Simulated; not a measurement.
# C₃H₆Si: a spread of methods and bases

Aim: run C₃H₆Si under a spread of inputs, and see what each costs and gives.

Program: an electronic-structure code, Gaussian basis. Level of theory: the settings change from run to run. These are calculated values, not measurements.

## 1. The molecule

An earlier PBE0-D4 in a triple-zeta def2 set relaxation fixed the geometry.

SMILES `CC#C[SiH3]`, 10 atoms, charge 0, spin multiplicity 1.

Atoms are counted from 1 here; the program's logs count them from 0.

Bond lengths: C1–C2 1.447 Å, C1–H5 1.093 Å, C1–H6 1.093 Å, C1–H7 1.093 Å, C2–C3 1.209 Å, C3–Si4 1.814 Å, Si4–H8 1.485 Å, Si4–H9 1.485 Å, Si4–H10 1.485 Å. Angles: C2–C1–H5 110.8°, C2–C1–H6 110.8°, C2–C1–H7 110.8°, H5–C1–H6 108.1°, H5–C1–H7 108.1°, H6–C1–H7 108.1°, C1–C2–C3 180.0°, C2–C3–Si4 179.8°, C3–Si4–H8 109.9°, C3–Si4–H9 109.9°, C3–Si4–H10 109.9°, H8–Si4–H9 109.0°, H8–Si4–H10 109.0°, H9–Si4–H10 109.0°.

Geometry (Å):

```xyz
10

C    -0.78646    1.78838   -1.06822
C    -0.27336    0.62581   -0.37578
C     0.15563   -0.34536    0.20261
Si    0.80407   -1.80081    1.07013
H    -0.09541    2.63013   -0.97820
H    -1.74985    2.09420   -0.65281
H    -0.92690    1.57671   -2.13108
H     0.22984   -3.03793    0.48295
H     0.44261   -1.73528    2.50889
H     2.28294   -1.84684    0.94441
```

## 2. CCSD(T)/6-31++G**

This run has density fitting with def2-universal-jkfit, correlated electrons set to outside_noble_gas, high accuracy.

Contents of in.yaml:

```yaml
crystal:
  periodic: [false, false, false]
  atoms:
    - {symbol: C, position_ang: [-0.786465, 1.788375, -1.068221]}
    - {symbol: C, position_ang: [-0.273358, 0.625810, -0.375780]}
    - {symbol: C, position_ang: [0.155630, -0.345363, 0.202606]}
    - {symbol: Si, position_ang: [0.804066, -1.800812, 1.070134]}
    - {symbol: H, position_ang: [-0.095414, 2.630134, -0.978196]}
    - {symbol: H, position_ang: [-1.749848, 2.094196, -0.652814]}
    - {symbol: H, position_ang: [-0.926902, 1.576708, -2.131083]}
    - {symbol: H, position_ang: [0.229837, -3.037927, 0.482952]}
    - {symbol: H, position_ang: [0.442614, -1.735280, 2.508894]}
    - {symbol: H, position_ang: [2.282939, -1.846840, 0.944407]}
basis:
  gaussian: {orbitals: "6-31++G**", fitting: {mean_field: def2-universal-jkfit}}
hamiltonian: {xc: {name: HF}}
correlation: {method: ccsd_t, electrons: outside_noble_gas}
accuracy: high
```

The run is started by

```bash
$ dft run in.yaml --threads 2 --pin off --events-out ev --progress --plain --max-ram 4352MiB
```

The log of the run, cut to the lines that bear on the results:

```text
Functional definition: HF
  name "HF"
  cite "Fock, Z. Phys. 61, 126 (1930) doi:10.1007/BF01340294"
  parent pbe
[...]
461 factors; integrals over basis functions are off by at most 3.4e-1 eV
[...]
mean field -11047.17211462 eV, -405.9760871702 hartree, gradient 4.3e-8 eV, S^2 0.000000; 0 other end points of the search recorded, 0 dependent functions left out
8 core orbitals not correlated: weight in the atoms' cores, before any rotation towards them, 1.000 or more for the frozen orbitals, at most 0.000 for the correlated occupied ones
reference -11047.17211462 eV, -405.9760871702 hartree; 11, 11 occupied and 97, 97 virtual orbitals, 461 factors
second order -13.49007036 eV of doubles, -0.00000000 eV of singles
cycle   1  -14.07363935 eV  change   -5.8e-1 eV  update   9.6e-2
[...]
cycle  20  -14.65524125 eV  change    1.6e-9 eV  update  8.5e-10
perturbative correction -0.55283075 eV, -0.0203161553 hartree
Total energy: -11062.38018662 eV, -406.5349735077 hartree
```

Run time: 15 s. Hardware: 2 threads of Arm Neoverse V1, shared host; peak memory 0.65 GiB.

T1 0.012.

## 3. wB97X/6-31++G**

This run has multiplicity 3, restricted open-shell orbitals, atoms shaken by 0.15 Å, density fitting with def2-universal-jkfit, a point charge of -1.00 e beside it.

Contents of in.yaml:

```yaml
crystal:
  periodic: [false, false, false]
  atoms:
    - {symbol: C, position_ang: [-0.583706, 1.783835, -1.131129]}
    - {symbol: C, position_ang: [-0.267720, 0.729555, -0.276903]}
    - {symbol: C, position_ang: [0.191715, -0.156209, 0.203631]}
    - {symbol: Si, position_ang: [0.770426, -1.869198, 1.173508]}
    - {symbol: H, position_ang: [-0.166384, 2.416375, -0.795215]}
    - {symbol: H, position_ang: [-1.643929, 2.215613, -0.773294]}
    - {symbol: H, position_ang: [-0.976863, 1.678147, -2.114158]}
    - {symbol: H, position_ang: [0.485756, -3.276354, 0.538552]}
    - {symbol: H, position_ang: [0.467141, -1.745435, 2.443160]}
    - {symbol: H, position_ang: [2.586197, -1.805696, 0.851074]}
basis:
  gaussian: {orbitals: "6-31++G**", fitting: {mean_field: def2-universal-jkfit}, point_charges: [{charge: -1.00, position_ang: [6.113, 0.195, -0.942]}]}
magnetization: {spin_polarized: false, initial_magnetization: 2}
hamiltonian: {xc: {name: wB97X}}
```

Launched as before.

The log of the run, cut to the lines that bear on the results:

```text
Functional definition: wB97X
  name "wB97X"
  cite "Chai & Head-Gordon, J. Chem. Phys. 128, 084106 (2008) doi:10.1063/1.2834918"
  cite "Becke, J. Chem. Phys. 107, 8554 (1997) doi:10.1063/1.475007"
[...]
  # The coefficients of nought are those of the uniform gas.
[...]
      + exact_x_lr(omega)
[...]
      + integral(e_c_pw_opposite_spin*poly(b97_u_opposite, 1, cos1, cos2, cos3, cos4))
461 factors; integrals over basis functions are off by at most 4.0e-1 eV
461 factors; integrals over basis functions are off by at most 1.8e-4 eV
[...]
mean field -11072.08784221 eV, -406.8917232704 hartree, gradient 4.4e-5 eV, S^2 2.000000; 4 other end points of the search recorded, 0 dependent functions left out
reference -11072.08778551 eV, -406.8917211870 hartree; 20, 18 occupied and 96, 98 virtual orbitals, 461 factors
Total energy: -11072.08778551 eV, -406.8917211870 hartree
```

It took 74 s on 2 threads of Arm Neoverse V1, shared host; peak memory 0.44 GiB.

## 4. r2SCAN/def2-mTZVPP

This run has a point charge of -1.00 e beside it.

Contents of in.yaml:

```yaml
crystal:
  periodic: [false, false, false]
  atoms:
    - {symbol: C, position_ang: [-0.786465, 1.788375, -1.068221]}
    - {symbol: C, position_ang: [-0.273358, 0.625810, -0.375780]}
    - {symbol: C, position_ang: [0.155630, -0.345363, 0.202606]}
    - {symbol: Si, position_ang: [0.804066, -1.800812, 1.070134]}
    - {symbol: H, position_ang: [-0.095414, 2.630134, -0.978196]}
    - {symbol: H, position_ang: [-1.749848, 2.094196, -0.652814]}
    - {symbol: H, position_ang: [-0.926902, 1.576708, -2.131083]}
    - {symbol: H, position_ang: [0.229837, -3.037927, 0.482952]}
    - {symbol: H, position_ang: [0.442614, -1.735280, 2.508894]}
    - {symbol: H, position_ang: [2.282939, -1.846840, 0.944407]}
basis:
  gaussian: {orbitals: def2-mTZVPP, point_charges: [{charge: -1.00, position_ang: [6.604, -0.010, 0.710]}]}
hamiltonian: {xc: {name: r2SCAN}}
```

Same command.

The log of the run:

```text
Functional definition: r2SCAN
  name "r2SCAN"
  cite "Furness, Kaplan, Ning, Perdew & Sun, J. Phys. Chem. Lett. 11, 8208 (2020) doi:10.1021/acs.jpclett.0c02405"
  cite "Furness, Kaplan, Ning, Perdew & Sun, J. Phys. Chem. Lett. 11, 9248 (2020) doi:10.1021/acs.jpclett.0c03077"
  parent r2scan
  parameter k0 = 0.174
  parameter k1 = 0.065
  parameter a1 = 4.9479
  exchange = r2scan_x(k0 = k0, k1 = k1, a1 = a1)
  correlation = r2scan_c
1144 factors; their error is unknown
mean field evaluation 1: about -11075.0399 eV, gradient 5.7e1 eV
mean field evaluation 2: about -11068.6193 eV, gradient 7.2e1 eV
mean field evaluation 4: about -11082.7570 eV, gradient 1.3e1 eV
mean field evaluation 8: about -11083.1515 eV, gradient 2.8e-1 eV
mean field evaluation 16: about -11083.1517 eV, gradient 2.9e-5 eV
mean field -11083.15166599 eV, -407.2983112953 hartree, gradient 2.9e-5 eV, S^2 0.000000; 0 other end points of the search recorded, 0 dependent functions left out
reference -11083.15167841 eV, -407.2983117516 hartree; 19, 19 occupied and 95, 95 virtual orbitals, 1144 factors
Total energy: -11083.15167841 eV, -407.2983117516 hartree
```

It took 2.7 s on 2 threads of Arm Neoverse V1, shared host.

## 5. PBE0-DH/def2-SVP

This run has charge +1, multiplicity 2, coordinates scaled by 1.12.

Contents of in.yaml:

```yaml
crystal:
  periodic: [false, false, false]
  atoms:
    - {symbol: C, position_ang: [-0.880841, 2.002980, -1.196407]}
    - {symbol: C, position_ang: [-0.306161, 0.700907, -0.420873]}
    - {symbol: C, position_ang: [0.174306, -0.386807, 0.226919]}
    - {symbol: Si, position_ang: [0.900554, -2.016909, 1.198550]}
    - {symbol: H, position_ang: [-0.106863, 2.945750, -1.095579]}
    - {symbol: H, position_ang: [-1.959830, 2.345499, -0.731152]}
    - {symbol: H, position_ang: [-1.038130, 1.765913, -2.386813]}
    - {symbol: H, position_ang: [0.257417, -3.402478, 0.540907]}
    - {symbol: H, position_ang: [0.495728, -1.943514, 2.809962]}
    - {symbol: H, position_ang: [2.556891, -2.068461, 1.057736]}
basis:
  gaussian: {orbitals: def2-SVP}
total_charge: 1
magnetization: {spin_polarized: true, initial_magnetization: 1}
hamiltonian: {xc: {name: PBE0-DH}}
output: {forces: true}
```

The command is unchanged.

The log of the run, cut to the lines that bear on the results:

```text
Functional definition: PBE0-DH
  name "PBE0-DH"
  cite "Brémond & Adamo, J. Chem. Phys. 135, 024106 (2011) doi:10.1063/1.3604569"
  cite "Perdew, Burke & Ernzerhof, Phys. Rev. Lett. 77, 3865 (1996) doi:10.1103/PhysRevLett.77.3865"
[...]
920 factors; integrals over basis functions are off by at most 1.3e-3 eV
[...]
mean field -11057.39141658 eV, -406.3516395901 hartree, gradient 2.3e-10 eV, S^2 0.753988; 6 other end points of the search recorded, 0 dependent functions left out
8 core orbitals not correlated: weight in the atoms' cores, before any rotation towards them, 1.000 or more for the frozen orbitals, at most 0.000 for the correlated occupied ones
reference -11057.39143530 eV, -406.3516402782 hartree; 11, 10 occupied and 71, 72 virtual orbitals, 920 factors
second order -16.31658130 eV of doubles, -0.00000000 eV of singles
[...]
Total energy: -11059.43100796 eV, -406.4265931911 hartree
Atom 0 at    -0.880841     2.002980    -1.196407 Å, force     0.058993    -0.534460    -0.178736 eV/Å
Atom 1 at    -0.306161     0.700907    -0.420873 Å, force     0.565253    -1.191026     0.804114 eV/Å
Atom 2 at     0.174306    -0.386807     0.226919 Å, force    -1.433685     3.406123    -2.054735 eV/Å
Atom 3 at     0.900554    -2.016909     1.198550 Å, force     0.427278    -1.422910     0.966584 eV/Å
Atom 4 at    -0.106863     2.945750    -1.095579 Å, force    -1.773937    -2.542758     0.026236 eV/Å
Atom 5 at    -1.959830     2.345499    -0.731152 Å, force     2.810853    -1.054447    -0.870251 eV/Å
Atom 6 at    -1.038130     1.765913    -2.386813 Å, force     0.534335     0.350899     3.171751 eV/Å
Atom 7 at     0.257417    -3.402478     0.540907 Å, force     0.777931     2.296266     0.688489 eV/Å
Atom 8 at     0.495728    -1.943514     2.809962 Å, force     0.455547     0.235904    -2.497498 eV/Å
Atom 9 at     2.556891    -2.068461     1.057736 Å, force    -2.422569     0.456408    -0.055953 eV/Å
Dipole moment:    -0.202274     0.509304    -0.298115 e Å
```

Wall time 68 s (2 threads of Arm Neoverse V1, shared host); peak memory 0.26 GiB.

Largest force 4.228 eV/Å, ⟨S²⟩ 0.754.

## 6. SVWN5/cc-pVTZ

Contents of in.yaml:

```yaml
crystal:
  periodic: [false, false, false]
  atoms:
    - {symbol: C, position_ang: [-0.786465, 1.788375, -1.068221]}
    - {symbol: C, position_ang: [-0.273358, 0.625810, -0.375780]}
    - {symbol: C, position_ang: [0.155630, -0.345363, 0.202606]}
    - {symbol: Si, position_ang: [0.804066, -1.800812, 1.070134]}
    - {symbol: H, position_ang: [-0.095414, 2.630134, -0.978196]}
    - {symbol: H, position_ang: [-1.749848, 2.094196, -0.652814]}
    - {symbol: H, position_ang: [-0.926902, 1.576708, -2.131083]}
    - {symbol: H, position_ang: [0.229837, -3.037927, 0.482952]}
    - {symbol: H, position_ang: [0.442614, -1.735280, 2.508894]}
    - {symbol: H, position_ang: [2.282939, -1.846840, 0.944407]}
basis:
  gaussian: {orbitals: cc-pVTZ}
hamiltonian: {xc: {name: SVWN5}}
```

Launched as before.

The log of the run:

```text
Functional definition: SVWN5
  name "SVWN5"
  cite "Dirac, Proc. Camb. Phil. Soc. 26, 376 (1930) doi:10.1017/S0305004100016108"
  cite "Slater, Phys. Rev. 81, 385 (1951) doi:10.1103/PhysRev.81.385"
  cite "Vosko, Wilk & Nusair, Can. J. Phys. 58, 1200 (1980) doi:10.1139/p80-159"
  exchange = slater_x
  correlation = vwn5_c
1127 factors; their error is unknown
mean field evaluation 1: about -11013.5922 eV, gradient 6.7e1 eV
mean field evaluation 2: about -10998.8245 eV, gradient 9.6e1 eV
mean field evaluation 4: about -11023.3408 eV, gradient 2.1e1 eV
mean field evaluation 8: about -11024.3593 eV, gradient 1.7e-1 eV
mean field evaluation 16: about -11024.3242 eV, gradient 7.4e-5 eV
mean field -11024.32422436 eV, -405.1364426897 hartree, gradient 7.4e-5 eV, S^2 0.000000; 0 other end points of the search recorded, 0 dependent functions left out
reference -11024.32426394 eV, -405.1364441443 hartree; 19, 19 occupied and 189, 189 virtual orbitals, 1127 factors
Total energy: -11024.32426394 eV, -405.1364441443 hartree
```

Run time: 1.4 s. Hardware: 2 threads of Arm Neoverse V1, shared host.

## 7. BLYP/def2-TZVPD

This run has multiplicity 3, coordinates scaled by 1.25, density fitting with cc-pVTZ-jkfit, D3(BJ) dispersion.

Contents of in.yaml:

```yaml
crystal:
  periodic: [false, false, false]
  atoms:
    - {symbol: C, position_ang: [-0.983081, 2.235468, -1.335276]}
    - {symbol: C, position_ang: [-0.341697, 0.782262, -0.469725]}
    - {symbol: C, position_ang: [0.194538, -0.431704, 0.253257]}
    - {symbol: Si, position_ang: [1.005083, -2.251015, 1.337667]}
    - {symbol: H, position_ang: [-0.119267, 3.287667, -1.222745]}
    - {symbol: H, position_ang: [-2.187310, 2.617745, -0.816017]}
    - {symbol: H, position_ang: [-1.158628, 1.970885, -2.663854]}
    - {symbol: H, position_ang: [0.287296, -3.797408, 0.603691]}
    - {symbol: H, position_ang: [0.553267, -2.169100, 3.136118]}
    - {symbol: H, position_ang: [2.853673, -2.308550, 1.180508]}
basis:
  gaussian: {orbitals: def2-TZVPD, fitting: {mean_field: cc-pVTZ-jkfit}}
magnetization: {spin_polarized: true, initial_magnetization: 2}
hamiltonian: {xc: {name: BLYP}, dispersion: d3bj}
output: {forces: true}
```

The command is unchanged.

The log of the run, cut to the lines that bear on the results:

```text
Functional definition: BLYP
  name "BLYP"
  cite "Becke, Phys. Rev. A 38, 3098 (1988) doi:10.1103/PhysRevA.38.3098"
  cite "Lee, Yang & Parr, Phys. Rev. B 37, 785 (1988) doi:10.1103/PhysRevB.37.785"
[...]
538 factors; integrals over basis functions are off by at most 4.1e-1 eV
[...]
mean field -11073.16513781 eV, -406.9313131537 hartree, gradient 2.0e-6 eV, S^2 2.006058; 10 other end points of the search recorded, 0 dependent functions left out
[...]
reference -11073.16565759 eV, -406.9313322553 hartree; 20, 18 occupied and 188, 190 virtual orbitals, 538 factors
Total energy: -11073.55575714 eV, -406.9456681492 hartree
Atom 0 at    -0.983081     2.235468    -1.335276 Å, force     0.228709     1.279645    -0.885451 eV/Å
Atom 1 at    -0.341697     0.782262    -0.469725 Å, force     0.132839    -2.591855     1.478674 eV/Å
Atom 2 at     0.194538    -0.431704     0.253257 Å, force    -2.612762     3.950154    -2.431668 eV/Å
Atom 3 at     1.005083    -2.251015     1.337667 Å, force     1.063841    -0.696814     0.559008 eV/Å
Atom 4 at    -0.119267     3.287667    -1.222745 Å, force    -2.486722    -2.958606    -0.305000 eV/Å
Atom 5 at    -2.187310     2.617745    -0.816017 Å, force     3.728776    -1.395360    -1.338245 eV/Å
Atom 6 at    -1.158628     1.970885    -2.663854 Å, force     0.588172     0.647026     4.029334 eV/Å
Atom 7 at     0.287296    -3.797408     0.603691 Å, force     0.870427     2.090515     0.953937 eV/Å
Atom 8 at     0.553267    -2.169100     3.136118 Å, force     0.518665    -0.142812    -2.362683 eV/Å
Atom 9 at     2.853673    -2.308550     1.180508 Å, force    -2.031945    -0.181893     0.302094 eV/Å
Dipole moment:    -0.301840     0.540974    -0.329171 e Å
```

It took 84 s on 2 threads of Arm Neoverse V1, shared host; peak memory 0.45 GiB.

Largest force 5.324 eV/Å, dipole 3.37 D, ⟨S²⟩ 2.006.

## 8. r2SCAN50/aug-cc-pVTZ

Contents of in.yaml:

```yaml
crystal:
  periodic: [false, false, false]
  atoms:
    - {symbol: C, position_ang: [-0.786465, 1.788375, -1.068221]}
    - {symbol: C, position_ang: [-0.273358, 0.625810, -0.375780]}
    - {symbol: C, position_ang: [0.155630, -0.345363, 0.202606]}
    - {symbol: Si, position_ang: [0.804066, -1.800812, 1.070134]}
    - {symbol: H, position_ang: [-0.095414, 2.630134, -0.978196]}
    - {symbol: H, position_ang: [-1.749848, 2.094196, -0.652814]}
    - {symbol: H, position_ang: [-0.926902, 1.576708, -2.131083]}
    - {symbol: H, position_ang: [0.229837, -3.037927, 0.482952]}
    - {symbol: H, position_ang: [0.442614, -1.735280, 2.508894]}
    - {symbol: H, position_ang: [2.282939, -1.846840, 0.944407]}
basis:
  gaussian: {orbitals: aug-cc-pVTZ}
hamiltonian: {xc: {name: r2SCAN50}}
output: {forces: true}
```

The command is unchanged.

The log of the run, cut to the lines that bear on the results:

```text
Functional definition: r2SCAN50
  name "r2SCAN50"
  cite "Bursch, Neugebauer, Ehlert & Grimme, J. Chem. Phys. 156, 134105 (2022) doi:10.1063/5.0086040"
  cite "Furness, Kaplan, Ning, Perdew & Sun, J. Phys. Chem. Lett. 11, 8208 (2020) doi:10.1021/acs.jpclett.0c02405"
  cite "Furness, Kaplan, Ning, Perdew & Sun, J. Phys. Chem. Lett. 11, 9248 (2020) doi:10.1021/acs.jpclett.0c03077"
  parent r2scan
[...]
1441 factors; their error is unknown
[...]
mean field -11082.72117305 eV, -407.2824909715 hartree, gradient 1.3e-5 eV, S^2 0.000000; 0 other end points of the search recorded, 0 dependent functions left out
[...]
reference -11082.72118573 eV, -407.2824914374 hartree; 19, 19 occupied and 307, 307 virtual orbitals, 1441 factors
Total energy: -11082.72118573 eV, -407.2824914374 hartree
Atom 0 at    -0.786465     1.788375    -1.068221 Å, force    -0.082770     0.187480    -0.111565 eV/Å
Atom 1 at    -0.273358     0.625810    -0.375780 Å, force     0.394587    -0.895079     0.532717 eV/Å
Atom 2 at     0.155630    -0.345363     0.202606 Å, force    -0.455177     1.037189    -0.617125 eV/Å
Atom 3 at     0.804066    -1.800812     1.070134 Å, force     0.060670    -0.137820     0.082030 eV/Å
Atom 4 at    -0.095414     2.630134    -0.978196 Å, force    -0.210600    -0.289191    -0.016374 eV/Å
Atom 5 at    -1.749848     2.094196    -0.652814 Å, force     0.316176    -0.118813    -0.119060 eV/Å
Atom 6 at    -0.926902     1.576708    -2.131083 Å, force     0.053614     0.045786     0.351051 eV/Å
Atom 7 at     0.229837    -3.037927     0.482952 Å, force     0.069115     0.161076     0.069495 eV/Å
Atom 8 at     0.442614    -1.735280     2.508894 Å, force     0.042075    -0.002158    -0.183733 eV/Å
Atom 9 at     2.282939    -1.846840     0.944407 Å, force    -0.187691     0.011530     0.012564 eV/Å
Dipole moment:    -0.121397     0.275924    -0.164297 e Å
```

Wall time 19 s (2 threads of Arm Neoverse V1, shared host); peak memory 1.1 GiB.

Largest force 1.290 eV/Å, dipole 1.65 D.

## 9. revPBE/def2-mTZVP

This run has charge +1, multiplicity 2, D4 dispersion.

Edit in.yaml of step 8 so:

```diff
@@ -14,4 +14,5 @@
 basis:
-  gaussian: {orbitals: aug-cc-pVTZ}
-hamiltonian: {xc: {name: r2SCAN50}}
-output: {forces: true}
+  gaussian: {orbitals: def2-mTZVP}
+total_charge: 1
+magnetization: {spin_polarized: true, initial_magnetization: 1}
+hamiltonian: {xc: {name: revPBE}, dispersion: d4}
```

Launched as before.

The log of the run, cut to the lines that bear on the results:

```text
Functional definition: revPBE
  name "revPBE"
  cite "Zhang & Yang, Phys. Rev. Lett. 80, 890 (1998) doi:10.1103/PhysRevLett.80.890"
  cite "Perdew, Burke & Ernzerhof, Phys. Rev. Lett. 77, 3865 (1996) doi:10.1103/PhysRevLett.77.3865"
[...]
1030 factors; their error is unknown
[...]
mean field -11073.62452411 eV, -406.9481952889 hartree, gradient 4.7e-6 eV, S^2 0.752003; 5 other end points of the search recorded, 0 dependent functions left out
reference -11073.62458116 eV, -406.9481973853 hartree; 19, 18 occupied and 78, 79 virtual orbitals, 1030 factors
Total energy: -11074.06504473 eV, -406.9643841229 hartree
```

Run time: 26 s. Hardware: 2 threads of Arm Neoverse V1, shared host.

⟨S²⟩ 0.752.

## 10. LC-wPBE/cc-pVTZ-DK

Set apart from the defaults: multiplicity 3, restricted open-shell orbitals.

Edit in.yaml of step 9 so:

```diff
@@ -14,5 +14,4 @@
 basis:
-  gaussian: {orbitals: def2-mTZVP}
-total_charge: 1
-magnetization: {spin_polarized: true, initial_magnetization: 1}
-hamiltonian: {xc: {name: revPBE}, dispersion: d4}
+  gaussian: {orbitals: cc-pVTZ-DK}
+magnetization: {spin_polarized: false, initial_magnetization: 2}
+hamiltonian: {xc: {name: LC-wPBE}}
```

Same command.

The log of the run, cut to the lines that bear on the results:

```text
Functional definition: LC-wPBE
  name "LC-wPBE"
  cite "Vydrov & Scuseria, J. Chem. Phys. 125, 234109 (2006) doi:10.1063/1.2409292"
  cite "Heyd & Scuseria, J. Chem. Phys. 120, 7274 (2004) doi:10.1063/1.1668634"
  cite "Ernzerhof & Perdew, J. Chem. Phys. 109, 3313 (1998) doi:10.1063/1.476928"
  cite "Perdew, Burke & Ernzerhof, Phys. Rev. Lett. 77, 3865 (1996) doi:10.1103/PhysRevLett.77.3865"
  parent pbe
[...]
1124 factors; their error is unknown
386 factors; integrals over basis functions are off by at most 2.0e-5 eV
[...]
mean field -11093.97851945 eV, -407.6961908212 hartree, gradient 7.4e-6 eV, S^2 2.000000; 4 other end points of the search recorded, 0 dependent functions left out
reference -11093.97851946 eV, -407.6961908215 hartree; 20, 18 occupied and 188, 190 virtual orbitals, 1124 factors
Total energy: -11093.97851946 eV, -407.6961908215 hartree
Relativity: scalar
```

Wall time 27 s (2 threads of Arm Neoverse V1, shared host); peak memory 0.6 GiB.

## 11. All runs side by side

```csv
level,charge,multiplicity,geometry,functions,energy (eV),time
CCSD(T)/6-31++G**,0,1,relaxed,116,-11062.380,15 s
wB97X/6-31++G**,0,3,"shaken, point charge",116,-11072.088,74 s
r2SCAN/def2-mTZVPP,0,1,"relaxed, point charge",114,-11083.152,2.7 s
PBE0-DH/def2-SVP,1,2,scaled,90,-11059.431,68 s
SVWN5/cc-pVTZ,0,1,relaxed,208,-11024.324,1.4 s
BLYP/def2-TZVPD,0,3,scaled,208,-11073.556,84 s
r2SCAN50/aug-cc-pVTZ,0,1,relaxed,326,-11082.721,19 s
revPBE/def2-mTZVP,1,2,relaxed,97,-11074.065,26 s
LC-wPBE/cc-pVTZ-DK,0,3,relaxed,208,-11093.979,27 s
```

## 12. Summary of results

| quantity | value |
| --- | --- |
| runs | 9 |
| quickest | SVWN5/cc-pVTZ, 1.4 s |
| slowest | BLYP/def2-TZVPD, 84 s |
| spread of total energies, same state and geometry | 58.4 eV |

**Reading.** BLYP/def2-TZVPD took 60 times as long as SVWN5/cc-pVTZ. The jobs differ in tasks and options as well as level. The totals spread over 58 eV; they can't be compared across methods or bases. At the PBE0-D4/def2-TZVP geometry and in the same state, runs without warnings or point charges leave forces up to 1.29 eV/Å (r2SCAN50/aug-cc-pVTZ).
